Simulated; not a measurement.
# MnS (Fm-3m): from the listed cell to zero pressure, part 2 of 2

Aim: the volume at which the pressure of MnS (Fm-3m) vanishes.

DFT PBE+U (U_eff = 3.9 eV on Mn 3d), scalar-relativistic, plane waves, PAW. Earlier steps stand in the parts before.

**4. Volume adjusted, run 3**

The COD entry's cell or inner coordinates are ideal or old and differ from later refinements, so a difference from it is no clean test against experiment.

The input, input.yaml:

```yaml
crystal:
  lattice:
    - [0.0, 2.6331635067, 2.6331635067]
    - [2.6331635067, 0.0, 2.6331635067]
    - [2.6331635067, 2.6331635067, 0.0]
  atoms:
    - { symbol: Mn, position: [0.0, 0.0, 0.0], spin: 4.95 }
    - { symbol: S, position: [0.5, 0.5, 0.5] }
basis:
  ecutwfc: 300
  ecutrho_ratio: 4
kpoints:
  mp_grid: { grid: [6, 6, 6] }
hamiltonian:
  xc: pbe
  hubbard:
    sites:
      - { species: Mn, l: d, u_eff: 3.9, starting_ns: start.occupation_matrices }
    ns_hold: { iters: 6 }
scf:
  occupations: { method: gaussian, width: 0.05 }
  lower_state_search: "off"
output:
  forces: true
  stress: true
  eigenvalues: true
  populations: true
  hubbard: { sites: [{ species: Mn, l: d }] }
magnetization:
  spin_polarized: true
```

start.occupation_matrices holds the open shells' occupation matrices from the neighbouring geometry.

Launch:

```console
$ dft run input.yaml --threads 1 --pin off --max-ram 2560MiB --backend cpu --events-out ev --progress --plain --runs-dir out
```

Standard output:

```text
Warning: basis.ecutwfc = 300 eV is below the records' recommended 420 eV, and the density's cutoff is lower with it unless basis.ecutrho_ratio is high enough to keep the records' density cutoff: compare with a run at a higher cutoff
Warning: basis.ecutrho_ratio = 4 (ecutrho = 1200 eV) is below the records' recommended 1680 eV
Warning: RAYON_NUM_THREADS=1 ignored (pool sized by the plan → 1); use --threads N
Mn: projections on atomic orbitals take those of the free atom [Ne] 3s2 3p6 3d5 4s2, of charge +0.00 (hamiltonian.pseudopotentials.projection_atoms); the dataset's partial waves leave at most 9.0e-7 of an orbital's norm unspanned inside its sphere
S: projections on atomic orbitals take those of the free atom [Ne] 3s2 3p4, of charge +0.00 (hamiltonian.pseudopotentials.projection_atoms); the dataset's partial waves leave at most 1.6e-7 of an orbital's norm unspanned inside its sphere
hamiltonian.hubbard.sites[].starting_ns: atoms 0 take their starting occupation matrices from start.occupation_matrices, whose run converged (SHA-256 )
Engine: dft, aarch64-unknown-linux-gnu
Pseudopotentials: kind: paw
Pseudopotential: Mn, paw, valence charge 15, recommended cutoff 420 eV (normal), Mn.paw
Pseudopotential: S, paw, valence charge 6, recommended cutoff 420 eV (normal), S.paw
Functional definition: PBE
  parameter kappa = 0.804
  parameter beta = 0.06672455060314922
  exchange = pbe_x(kappa = kappa, mu = beta*pi^2/3)
  correlation = pbe_c(beta = beta)
Crystal: 2 atoms, lattice volume = 36.514 Å³
Basis set: ecut = 300 eV, 411 PW (Γ), exchange–correlation on 48×48×48 points (8 copies of the dense FFT grid, shifted against one another)
Bands: 17, of which v1, the nominal top of the filled ones, is band 11 counted from 1 (10 counted from 0)
Symmetry: 48 space group operations
Space group: Fm-3m (ITA 225), of the structure as read, at distance tolerance 3.3e-5 Å
Magnetic group: BNS 225.116 (UNI 1618), of the structure as read, at distance tolerance 3.3e-5 Å
k-points: 16 of 216
Non-local potential: Mn, projectors of the file, l = 0: 3, l = 1: 2, l = 2: 3, l = 3: 1
Non-local potential: S, projectors of the file, l = 0: 2, l = 1: 2, l = 2: 2
PAW form: soft (Blöchl's): semilocal exchange-correlation on the pseudo side does not see the compensation charge
PAW one-centre angular grid: Mn, 590 points (default); XC on 64 Gauss nodes
PAW one-centre angular grid: S, 110 points (default); XC on 64 Gauss nodes
Initial density: superposition of atomic densities (chi_scale 0.1, normalization cell, long waves kept (reshape's long-wave potential 0.00 eV rms))
Starting moments: Σ|m| = 4.95 μB on 1 of 2 sites
Initial wavefunctions: pseudopotential atomic-orbital guess
Functional: x = pbe(κ = 0.804, μ = 0.2195149727645171), c = pbe(β = 0.06672455060314922)
SCF iter   1: F=—  HF=-4800.958212 eV  |F-HF|=—  |Δ(HF+E_count)|=         —  Δρ=4.49e-2 (↑3.75e-2 ↓4.49e-2)  dr2=1.73e0  dr2_m=5.04e-2  M=5.000 μB ∫|m|=5.000 μB  β_m=1.00  ethr=3.10e-3  ⟨swp⟩=4.3  Hψ=2414  notcnv=0
preconditioner: auto → none  [insulator: Δε(μ)=0.502 eV  Ē_g=10.718 eV  σ=0.050 eV  W_gap=1.00  n_scr=14 (ndim 8)  ℏωp=22.2 eV  f_vac=0.000  D(μ)=0.00/eV (n_scr^D=0)  ε∞_Penn≈5.3]
SCF iter   2: F=—  HF=-4800.938169 eV  |F-HF|=—  |Δ(HF+E_count)|=   2.00e-2  Δρ=1.13e-2 (↑1.13e-2 ↓1.08e-2)  dr2=1.25e-1  dr2_m=7.66e-3  M=5.000 μB ∫|m|=5.000 μB  β_m=1.00  ethr=3.10e-3  ⟨swp⟩=2.5  Hψ=1254  notcnv=0  defer=45
SCF iter   3: F=—  HF=-4800.965709 eV  |F-HF|=—  |Δ(HF+E_count)|=   2.75e-2  Δρ=5.79e-3 (↑5.79e-3 ↓5.72e-3)  dr2=3.17e-2  dr2_m=6.73e-4  M=5.000 μB ∫|m|=5.000 μB  β_m=1.00  ethr=5.94e-4  ⟨swp⟩=2.1  Hψ=840  notcnv=0  defer=45
SCF iter   4: F=—  HF=-4800.984172 eV  |F-HF|=—  |Δ(HF+E_count)|=   1.85e-2  Δρ=2.41e-3 (↑2.41e-3 ↓2.15e-3)  dr2=3.63e-3  dr2_m=1.34e-4  M=5.000 μB ∫|m|=5.000 μB  β_m=0.30  ethr=1.51e-4  ⟨swp⟩=2.2  Hψ=809  notcnv=0  defer=45
Mixer restart at iter 4: flushing history
spin-set hold released at iteration 4 (site moments contracting): the magnetisation degrees of freedom join the quasi-Newton model from the next iteration; the mixer history was flushed
SCF iter   5: F=—  HF=-4800.990617 eV  |F-HF|=—  |Δ(HF+E_count)|=   6.45e-3  Δρ=1.68e-3 (↑1.68e-3 ↓1.51e-3)  dr2=1.61e-3  dr2_m=1.20e-4  M=5.000 μB ∫|m|=5.000 μB  β_m=0.65  ethr=1.73e-5  ⟨swp⟩=2.0  Hψ=677  notcnv=0  defer=45
SCF iter   6: F=—  HF=-4800.997868 eV  |F-HF|=—  |Δ(HF+E_count)|=   7.25e-3  Δρ=5.74e-4 (↑3.98e-4 ↓5.74e-4)  dr2=4.08e-4  dr2_m=1.10e-5  M=5.000 μB ∫|m|=5.000 μB  β_m=0.55  ethr=7.67e-6  ⟨swp⟩=2.0  Hψ=933  notcnv=0  defer=45
SCF iter   7: F=—  HF=-4800.997755 eV  |F-HF|=—  |Δ(HF+E_count)|=   1.13e-4  Δρ=3.58e-4 (↑3.58e-4 ↓1.45e-4)  dr2=2.44e-5  dr2_m=1.91e-5  M=5.000 μB ∫|m|=5.000 μB  β_m=0.55  ethr=1.94e-6  ⟨swp⟩=2.1  Hψ=687  notcnv=0  defer=45
Mixer restart at iter 7: flushing history
SCF iter   8: F=—  HF=-4800.997796 eV  |F-HF|=—  |Δ(HF+E_count)|=         —  Δρ=1.49e-4 (↑1.49e-4 ↓9.35e-5)  dr2=4.21e-6  dr2_m=4.38e-6  M=5.000 μB ∫|m|=5.000 μB  β_m=0.55  ethr=1.16e-7  ⟨swp⟩=2.0  Hψ=704  notcnv=0  defer=45
SCF iter   9: F=—  HF=-4800.997826 eV  |F-HF|=—  |Δ(HF+E_count)|=   2.97e-5  Δρ=4.96e-5 (↑3.65e-5 ↓4.96e-5)  dr2=2.58e-7  dr2_m=5.01e-7  M=5.000 μB ∫|m|=5.000 μB  β_m=0.71  ethr=2.00e-8  ⟨swp⟩=2.1  Hψ=753  notcnv=0  defer=45
SCF iter  10: F=—  HF=-4800.997836 eV  |F-HF|=—  |Δ(HF+E_count)|=   1.07e-5  Δρ=7.08e-5 (↑7.08e-5 ↓5.76e-5)  dr2=5.24e-6  dr2_m=1.89e-7  M=5.000 μB ∫|m|=5.000 μB  β_m=0.57  ethr=4.76e-10  ⟨swp⟩=7.1  Hψ=2499  notcnv=0
SCF iter  11: F=-4800.997835 eV  HF=-4800.997835 eV  |F-HF|=2.55e-8  |Δ(HF+E_count)|=   1.30e-6  Δρ=1.72e-5 (↑1.72e-5 ↓1.25e-5)  dr2=1.04e-8  dr2_m=7.03e-8  M=5.000 μB ∫|m|=5.000 μB  ethr=4.76e-10  ⟨swp⟩=2.8  Hψ=2149  notcnv=0
SCF 1 converged in 11 iterations: F = -4800.997835 eV  dr2 = 1.04e-8
SCF converged after 11 iterations
Magnetization: 5.0000 μB (13.0000 up, 8.0000 down)
Absolute magnetization: 5.0000 μB (∫|ρ↑−ρ↓|, with the PAW one-centre terms)
Spin contamination: 0.0110 ħ² per cell (⟨S²⟩ above its minimum at these occupations)
Per-site moments (μB) at R_I (Å): [(4.5255682830310215, 1.0861799465137498), (0.10785839554993826, 1.0861799465137498)]
Free energy (F): -4800.997835 eV
Harris-Foulkes:  -4800.997835 eV  (|F-HF|=2.55e-8)
Internal energy: -4800.997835 eV  (E = F + TS)
E sigma→0 (E₀):  -4800.997835 eV
Fermi energy:    10.068499 eV
--- Per-component energies (eV) ---
  E_band       = -319.771777
  E_kinetic    = 404.849192
  E_local      = -2485.645912  (includes V_loc(G=0)·N_el)
  E_nonlocal   = 284.139640
  E_hartree    = 1016.917360
  E_xc         = -207.820974
  E_vxc        = -228.920087  (∫ρ·V_xc dr)
  E_hubbard    = 0.516054  (on-site DFT+U / exact-exchange correction)
  E_vhub       = -9.195420  (the Hubbard potential's part of the band-sum identity)
  E_paw        = -1909.794991  (= ΣΔE_a)
  E_vpaw       = -318.830220  (= ΣTr[D̂ρ^β])
  E_aug_tail   = -0.000010  (compensation charges beyond the density's cutoff)
  E_ewald      = -1904.158195
  E_smearing   = -0.000000  (= −TS)
  E_closure    = 0.000000  (closes the sum)
  Σ components = -4800.997835   (vs F -4800.997835, Δ=0.00e0)
--- Specified on-site occupations, and those of the state reported ---
  electrons in the specified blocks: 5.2561 specified, 5.2449 found
  site 0 (l=d) ↓: largest change of an orbital's occupation 0.0046; electrons 0.2789 specified, 0.2653 found; spectral distance 0.0070
  site 0 (l=d) ↑: largest change of an orbital's occupation 0.0007; electrons 4.9773 specified, 4.9795 found; spectral distance 0.0011
--- Forces (eV/Å), atoms counted from 1 ---
  atom   1  Mn    -0.00000000     0.00000000     0.00000000
  atom   2  S      0.00000000     0.00000000     0.00000000
  max |Σ_I F_I| component: 1.91e-30 eV/Å
--- Stress (GPa, compression-positive) ---
        1.946124      -0.000000       0.000000
        0.000000       1.946124       0.000000
       -0.000000       0.000000       1.946124
  P = ⅓ Tr σ = 1.9461 GPa (19.461 kbar)
--- Band table (eV; the first three rows and the last of 32) ---
  k-point 0 ↑: bands = ["-72.6737", "-41.3915", "-41.3915", "-41.3915", "-4.3054", "4.1535", "4.1535", "4.1535", "4.2520", "4.2520", "8.2485", "8.2485", "8.2485", "11.3557", "18.2967", "18.2967", "18.2967"]
  k-point 1 ↑: bands = ["-72.6736", "-41.3953", "-41.3930", "-41.3930", "-4.0379", "3.9703", "4.0004", "4.0004", "4.2649", "4.2649", "6.8626", "8.5918", "8.5918", "12.7546", "16.8435", "17.8036", "17.8036"]
  k-point 2 ↑: bands = ["-72.6734", "-41.3996", "-41.3940", "-41.3940", "-3.3948", "3.1768", "3.6210", "3.6210", "4.4662", "4.4662", "5.6886", "9.2546", "9.2546", "13.1062", "15.9703", "15.9703", "17.1740"]
  k-point 15 ↓: bands = ["-67.6823", "-36.5035", "-36.5012", "-36.4995", "-2.5193", "4.9953", "6.0646", "6.2729", "11.7906", "12.0844", "12.6295", "12.8663", "13.0603", "14.4041", "17.1895", "18.6778", "19.0213"]
Occupation matrices written to <dir>
--- Löwdin populations: 2 sites ---
  site symbol       q [e]    m [muB]
     0     Mn     13.8279     4.7799
     1      S      7.0341     0.1749
  spilling = 0.006570 (of n_electrons = 21.000000)
--- Occupation matrices: 1 shell (run DFT+U table (all-electron-ortho-atomic); ε = 6.03e-3) ---
  Mn0 d_3D: site group Oh (m-3m)
  Mn0 d_3D up     Tr n = 4.9795  λ = 0.992 0.992 0.998 0.998 0.998  [5× z2 0.20 (T2g 0.60) T2g(0.60)]
  Mn0 d_3D dn     Tr n = 0.2653  λ = 0.023 0.023 0.023 0.099 0.099  [3× xz 0.33 (T2g 1.00) T2g(1.00) | 2× z2 0.50 (Eg 1.00) Eg(1.00)]
  specified occupation → Mn0 d_3D up: matrix, ‖Δ‖_F = 0.0011, Tr Δ = -0.0022, displaced = 0.0011, d_λ = 0.0011; orbital distance = 0.0000
  specified occupation → Mn0 d_3D dn: matrix, ‖Δ‖_F = 0.0070, Tr Δ = +0.0135, displaced = 0.0068, d_λ = 0.0070; orbital distance = 0.0000
  Tr n, λ and their labels are of the run-group-symmetrised matrices; stabiliser: 48 of 96 elements of G0×{1,Θ} (closed), max defect 2.4e-15 at τ = 1.3e-3
```

Wall time 2.3 s (1 thread of Arm Neoverse V1, shared host); peak memory 0.28 GiB.

Result: volume 18.257 Å³/atom, pressure 1.95 GPa, mesh gap 0.93 eV, moments in the atoms' spheres Mn 4.53; S 0.11 μB.

**5. Next volume, run 4**

Changes to input.yaml since step 4:

```diff
@@ -2,7 +2,7 @@
   lattice:
-    - [0.0, 2.6331635067, 2.6331635067]
-    - [2.6331635067, 0.0, 2.6331635067]
-    - [2.6331635067, 2.6331635067, 0.0]
+    - [0.0, 2.6540652248, 2.6540652248]
+    - [2.6540652248, 0.0, 2.6540652248]
+    - [2.6540652248, 2.6540652248, 0.0]
   atoms:
-    - { symbol: Mn, position: [0.0, 0.0, 0.0], spin: 4.95 }
+    - { symbol: Mn, position: [0.0, 0.0, 0.0], spin: 4.98 }
     - { symbol: S, position: [0.5, 0.5, 0.5] }
```

The open shells start from the occupation matrices of the run at the neighbouring geometry (file start.occupation_matrices).

Launch:

```console
$ dft run input.yaml --threads 1 --pin off --max-ram 2560MiB --backend cpu --events-out ev --progress --plain --runs-dir out
```

Standard output:

```text
Warning: basis.ecutwfc = 300 eV is below the records' recommended 420 eV, and the density's cutoff is lower with it unless basis.ecutrho_ratio is high enough to keep the records' density cutoff: compare with a run at a higher cutoff
Warning: basis.ecutrho_ratio = 4 (ecutrho = 1200 eV) is below the records' recommended 1680 eV
Warning: RAYON_NUM_THREADS=1 ignored (pool sized by the plan → 1); use --threads N
Mn: projections on atomic orbitals take those of the free atom [Ne] 3s2 3p6 3d5 4s2, of charge +0.00 (hamiltonian.pseudopotentials.projection_atoms); the dataset's partial waves leave at most 9.0e-7 of an orbital's norm unspanned inside its sphere
S: projections on atomic orbitals take those of the free atom [Ne] 3s2 3p4, of charge +0.00 (hamiltonian.pseudopotentials.projection_atoms); the dataset's partial waves leave at most 1.6e-7 of an orbital's norm unspanned inside its sphere
hamiltonian.hubbard.sites[].starting_ns: atoms 0 take their starting occupation matrices from start.occupation_matrices, whose run converged (SHA-256 )
Engine: dft, aarch64-unknown-linux-gnu
Pseudopotentials: kind: paw
Pseudopotential: Mn, paw, valence charge 15, recommended cutoff 420 eV (normal), Mn.paw
Pseudopotential: S, paw, valence charge 6, recommended cutoff 420 eV (normal), S.paw
Functional definition: PBE
  parameter kappa = 0.804
  parameter beta = 0.06672455060314922
  exchange = pbe_x(kappa = kappa, mu = beta*pi^2/3)
  correlation = pbe_c(beta = beta)
Crystal: 2 atoms, lattice volume = 37.391 Å³
Basis set: ecut = 300 eV, 459 PW (Γ), exchange–correlation on 48×48×48 points (8 copies of the dense FFT grid, shifted against one another)
Bands: 17, of which v1, the nominal top of the filled ones, is band 11 counted from 1 (10 counted from 0)
Symmetry: 48 space group operations
Space group: Fm-3m (ITA 225), of the structure as read, at distance tolerance 3.3e-5 Å
Magnetic group: BNS 225.116 (UNI 1618), of the structure as read, at distance tolerance 3.3e-5 Å
k-points: 16 of 216
Non-local potential: Mn, projectors of the file, l = 0: 3, l = 1: 2, l = 2: 3, l = 3: 1
Non-local potential: S, projectors of the file, l = 0: 2, l = 1: 2, l = 2: 2
PAW form: soft (Blöchl's): semilocal exchange-correlation on the pseudo side does not see the compensation charge
PAW one-centre angular grid: Mn, 590 points (default); XC on 64 Gauss nodes
PAW one-centre angular grid: S, 110 points (default); XC on 64 Gauss nodes
Initial density: superposition of atomic densities (chi_scale 0.1, normalization cell, long waves kept (reshape's long-wave potential 0.00 eV rms))
Starting moments: Σ|m| = 4.98 μB on 1 of 2 sites
Initial wavefunctions: pseudopotential atomic-orbital guess
Functional: x = pbe(κ = 0.804, μ = 0.2195149727645171), c = pbe(β = 0.06672455060314922)
SCF iter   1: F=—  HF=-4800.945711 eV  |F-HF|=—  |Δ(HF+E_count)|=         —  Δρ=4.52e-2 (↑3.58e-2 ↓4.52e-2)  dr2=1.71e0  dr2_m=5.21e-2  M=5.000 μB ∫|m|=5.000 μB  β_m=1.00  ethr=3.10e-3  ⟨swp⟩=4.4  Hψ=2423  notcnv=0
preconditioner: auto → none  [insulator: Δε(μ)=0.620 eV  Ē_g=10.624 eV  σ=0.050 eV  W_gap=1.00  n_scr=14 (ndim 8)  ℏωp=21.9 eV  f_vac=0.000  D(μ)=0.00/eV (n_scr^D=0)  ε∞_Penn≈5.2]
SCF iter   2: F=—  HF=-4800.943498 eV  |F-HF|=—  |Δ(HF+E_count)|=   2.21e-3  Δρ=1.13e-2 (↑1.13e-2 ↓1.07e-2)  dr2=1.27e-1  dr2_m=7.54e-3  M=5.000 μB ∫|m|=5.000 μB  β_m=1.00  ethr=3.10e-3  ⟨swp⟩=2.6  Hψ=1250  notcnv=0  defer=45
SCF iter   3: F=—  HF=-4800.968094 eV  |F-HF|=—  |Δ(HF+E_count)|=   2.46e-2  Δρ=5.71e-3 (↑5.71e-3 ↓5.68e-3)  dr2=3.16e-2  dr2_m=6.79e-4  M=5.000 μB ∫|m|=5.000 μB  β_m=1.00  ethr=6.05e-4  ⟨swp⟩=2.1  Hψ=839  notcnv=0  defer=45
SCF iter   4: F=—  HF=-4800.985455 eV  |F-HF|=—  |Δ(HF+E_count)|=   1.74e-2  Δρ=2.41e-3 (↑2.41e-3 ↓2.15e-3)  dr2=3.74e-3  dr2_m=1.39e-4  M=5.000 μB ∫|m|=5.000 μB  β_m=0.30  ethr=1.51e-4  ⟨swp⟩=2.2  Hψ=799  notcnv=0  defer=45
Mixer restart at iter 4: flushing history
spin-set hold released at iteration 4 (site moments contracting): the magnetisation degrees of freedom join the quasi-Newton model from the next iteration; the mixer history was flushed
SCF iter   5: F=—  HF=-4800.991149 eV  |F-HF|=—  |Δ(HF+E_count)|=   5.69e-3  Δρ=1.68e-3 (↑1.68e-3 ↓1.53e-3)  dr2=1.68e-3  dr2_m=1.23e-4  M=5.000 μB ∫|m|=5.000 μB  β_m=0.65  ethr=1.78e-5  ⟨swp⟩=2.0  Hψ=679  notcnv=0  defer=45
SCF iter   6: F=—  HF=-4800.997707 eV  |F-HF|=—  |Δ(HF+E_count)|=   6.56e-3  Δρ=5.51e-4 (↑3.71e-4 ↓5.51e-4)  dr2=3.67e-4  dr2_m=1.51e-5  M=5.000 μB ∫|m|=5.000 μB  β_m=0.55  ethr=7.99e-6  ⟨swp⟩=2.0  Hψ=933  notcnv=0  defer=45
SCF iter   7: F=—  HF=-4800.997607 eV  |F-HF|=—  |Δ(HF+E_count)|=   9.95e-5  Δρ=3.58e-4 (↑3.58e-4 ↓1.47e-4)  dr2=2.49e-5  dr2_m=1.98e-5  M=5.000 μB ∫|m|=5.000 μB  β_m=0.55  ethr=1.75e-6  ⟨swp⟩=2.0  Hψ=679  notcnv=0  defer=45
Mixer restart at iter 7: flushing history
SCF iter   8: F=—  HF=-4800.997632 eV  |F-HF|=—  |Δ(HF+E_count)|=         —  Δρ=1.13e-4 (↑1.13e-4 ↓9.23e-5)  dr2=1.24e-6  dr2_m=3.42e-6  M=5.000 μB ∫|m|=5.000 μB  β_m=0.55  ethr=1.18e-7  ⟨swp⟩=2.2  Hψ=792  notcnv=0  defer=45
SCF iter   9: F=—  HF=-4800.997645 eV  |F-HF|=—  |Δ(HF+E_count)|=   1.27e-5  Δρ=4.45e-5 (↑3.79e-5 ↓4.45e-5)  dr2=5.79e-8  dr2_m=5.53e-7  M=5.000 μB ∫|m|=5.000 μB  β_m=0.75  ethr=4.76e-10  ⟨swp⟩=4.9  Hψ=2229  notcnv=0
SCF iter  10: F=—  HF=-4800.997650 eV  |F-HF|=—  |Δ(HF+E_count)|=   4.42e-6  Δρ=3.28e-5 (↑3.28e-5 ↓3.06e-5)  dr2=1.35e-6  dr2_m=5.36e-8  M=5.000 μB ∫|m|=5.000 μB  β_m=0.59  ethr=2.76e-10  ⟨swp⟩=5.0  Hψ=2195  notcnv=0
SCF iter  11: F=-4800.997649 eV  HF=-4800.997649 eV  |F-HF|=1.12e-8  |Δ(HF+E_count)|=   3.59e-7  Δρ=1.10e-5 (↑1.10e-5 ↓7.56e-6)  dr2=5.18e-9  dr2_m=2.77e-8  M=5.000 μB ∫|m|=5.000 μB  ethr=2.76e-10  ⟨swp⟩=2.5  Hψ=1922  notcnv=0
SCF 1 converged in 11 iterations: F = -4800.997649 eV  dr2 = 5.18e-9
SCF converged after 11 iterations
Magnetization: 5.0000 μB (13.0000 up, 8.0000 down)
Absolute magnetization: 5.0000 μB (∫|ρ↑−ρ↓|, with the PAW one-centre terms)
Spin contamination: 0.0113 ħ² per cell (⟨S²⟩ above its minimum at these occupations)
Per-site moments (μB) at R_I (Å): [(4.544102162409659, 1.0948019052300002), (0.10021557990013043, 1.0948019052300002)]
Free energy (F): -4800.997649 eV
Harris-Foulkes:  -4800.997649 eV  (|F-HF|=1.12e-8)
Internal energy: -4800.997649 eV  (E = F + TS)
E sigma→0 (E₀):  -4800.997649 eV
Fermi energy:    9.679432 eV
--- Per-component energies (eV) ---
  E_band       = -326.520234
  E_kinetic    = 404.129269
  E_local      = -2508.457790  (includes V_loc(G=0)·N_el)
  E_nonlocal   = 284.203739
  E_hartree    = 1025.188112
  E_xc         = -207.492571
  E_vxc        = -228.475754  (∫ρ·V_xc dr)
  E_hubbard    = 0.497653  (on-site DFT+U / exact-exchange correction)
  E_vhub       = -9.216820  (the Hubbard potential's part of the band-sum identity)
  E_paw        = -1909.903785  (= ΣΔE_a)
  E_vpaw       = -319.075811  (= ΣTr[D̂ρ^β])
  E_aug_tail   = -0.000011  (compensation charges beyond the density's cutoff)
  E_ewald      = -1889.162264
  E_smearing   = -0.000000  (= −TS)
  E_closure    = 0.000000  (closes the sum)
  Σ components = -4800.997649   (vs F -4800.997649, Δ=0.00e0)
--- Specified on-site occupations, and those of the state reported ---
  electrons in the specified blocks: 5.2449 specified, 5.2370 found
  site 0 (l=d) ↓: largest change of an orbital's occupation 0.0032; electrons 0.2653 specified, 0.2560 found; spectral distance 0.0049
  site 0 (l=d) ↑: largest change of an orbital's occupation 0.0005; electrons 4.9795 specified, 4.9810 found; spectral distance 0.0007
--- Forces (eV/Å), atoms counted from 1 ---
  atom   1  Mn    -0.00000000    -0.00000000     0.00000000
  atom   2  S      0.00000000    -0.00000000     0.00000000
  max |Σ_I F_I| component: 3.35e-30 eV/Å
--- Stress (GPa, compression-positive) ---
        0.022678       0.000000       0.000000
        0.000000       0.022678       0.000000
        0.000000       0.000000       0.022678
  P = ⅓ Tr σ = 0.0227 GPa (0.227 kbar)
--- Band table (eV; the first three rows and the last of 32) ---
  k-point 0 ↑: bands = ["-73.0454", "-41.7651", "-41.7651", "-41.7651", "-4.4882", "3.7998", "3.7998", "3.7998", "3.8983", "3.8983", "7.9355", "7.9355", "7.9355", "10.8488", "17.9042", "17.9042", "17.9042"]
  k-point 1 ↑: bands = ["-73.0453", "-41.7674", "-41.7647", "-41.7647", "-4.2326", "3.6427", "3.6686", "3.6686", "3.9135", "3.9135", "6.5453", "8.2562", "8.2562", "12.2622", "16.4602", "17.4004", "17.4004"]
  k-point 2 ↑: bands = ["-73.0451", "-41.7685", "-41.7638", "-41.7638", "-3.6168", "2.9263", "3.3171", "3.3171", "4.1106", "4.1106", "5.3528", "8.8809", "8.8809", "12.7160", "15.5916", "15.5916", "16.6406"]
  k-point 15 ↓: bands = ["-68.0439", "-36.8628", "-36.8606", "-36.8583", "-2.7884", "4.7756", "5.8183", "6.0153", "11.4869", "11.7509", "12.2711", "12.5144", "12.6996", "13.9655", "16.7828", "18.2344", "18.5352"]
Occupation matrices written to <dir>
--- Löwdin populations: 2 sites ---
  site symbol       q [e]    m [muB]
     0     Mn     13.8219     4.7924
     1      S      7.0403     0.1634
  spilling = 0.006561 (of n_electrons = 21.000000)
--- Occupation matrices: 1 shell (run DFT+U table (all-electron-ortho-atomic); ε = 3.74e-3) ---
  Mn0 d_3D: site group Oh (m-3m)
  Mn0 d_3D up     Tr n = 4.9810  λ = 0.993 0.993 0.998 0.998 0.998  [2× z2 0.50 (Eg 1.00) Eg(1.00) | 3× xz 0.33 (T2g 1.00) T2g(1.00)]
  Mn0 d_3D dn     Tr n = 0.2560  λ = 0.022 0.022 0.022 0.096 0.096  [3× xz 0.33 (T2g 1.00) T2g(1.00) | 2× z2 0.50 (Eg 1.00) Eg(1.00)]
  specified occupation → Mn0 d_3D up: matrix, ‖Δ‖_F = 0.0007, Tr Δ = -0.0015, displaced = 0.0007, d_λ = 0.0007; orbital distance = 0.0000
  specified occupation → Mn0 d_3D dn: matrix, ‖Δ‖_F = 0.0049, Tr Δ = +0.0094, displaced = 0.0047, d_λ = 0.0049; orbital distance = 0.0000
  Tr n, λ and their labels are of the run-group-symmetrised matrices; stabiliser: 48 of 96 elements of G0×{1,Θ} (closed), max defect 2.3e-15 at τ = 7.9e-4
```

Wall time 2.4 s (1 thread of Arm Neoverse V1, shared host); peak memory 0.28 GiB.

In short: volume 18.695 Å³/atom, pressure 0.02 GPa, gap on the mesh 0.93 eV, moments in the atoms' spheres Mn 4.54; S 0.10 μB.

**6. The runs together**

```tsv
run	functional	volume (Å³/atom)	pressure (GPa)	energy from the first of its functional (meV/atom)	k mesh
1	PBE	17.667	5.09	0.0	5×5×5
2	PBE	17.667	5.01	-8.0	6×6×6
3	PBE	18.257	1.95	-21.4	6×6×6
4	PBE	18.695	0.02	-21.3	6×6×6
```

**7. Outcome**

This closing draws on all 2 parts. Changes of volume or cell count from the first structure of part 1.

| quantity | value |
| --- | --- |
| volume | 18.695 Å³/atom |
| pressure | 0.02 GPa |
| conventional cell | a = 5.308 Å, b = 5.308 Å, c = 5.308 Å, α = 90.00°, β = 90.00°, γ = 90.00° |
| gap on the mesh | 0.93 eV |
| moments in the spheres | Mn 4.54; S 0.10 μB |

In words: The volume went from 17.67 to 18.70 Å³/atom (+5.8 %), where 0.02 GPa is left. Only the order of the starting moments is followed; others weren't tried in this session. With a Hubbard U or exact exchange the result depends on the state in which the open shell ends, and a lower one can't be excluded.

These runs use a low cutoff (300 eV) and a coarse mesh on purpose, to show what cheap settings give: their numbers aren't properties of the material.
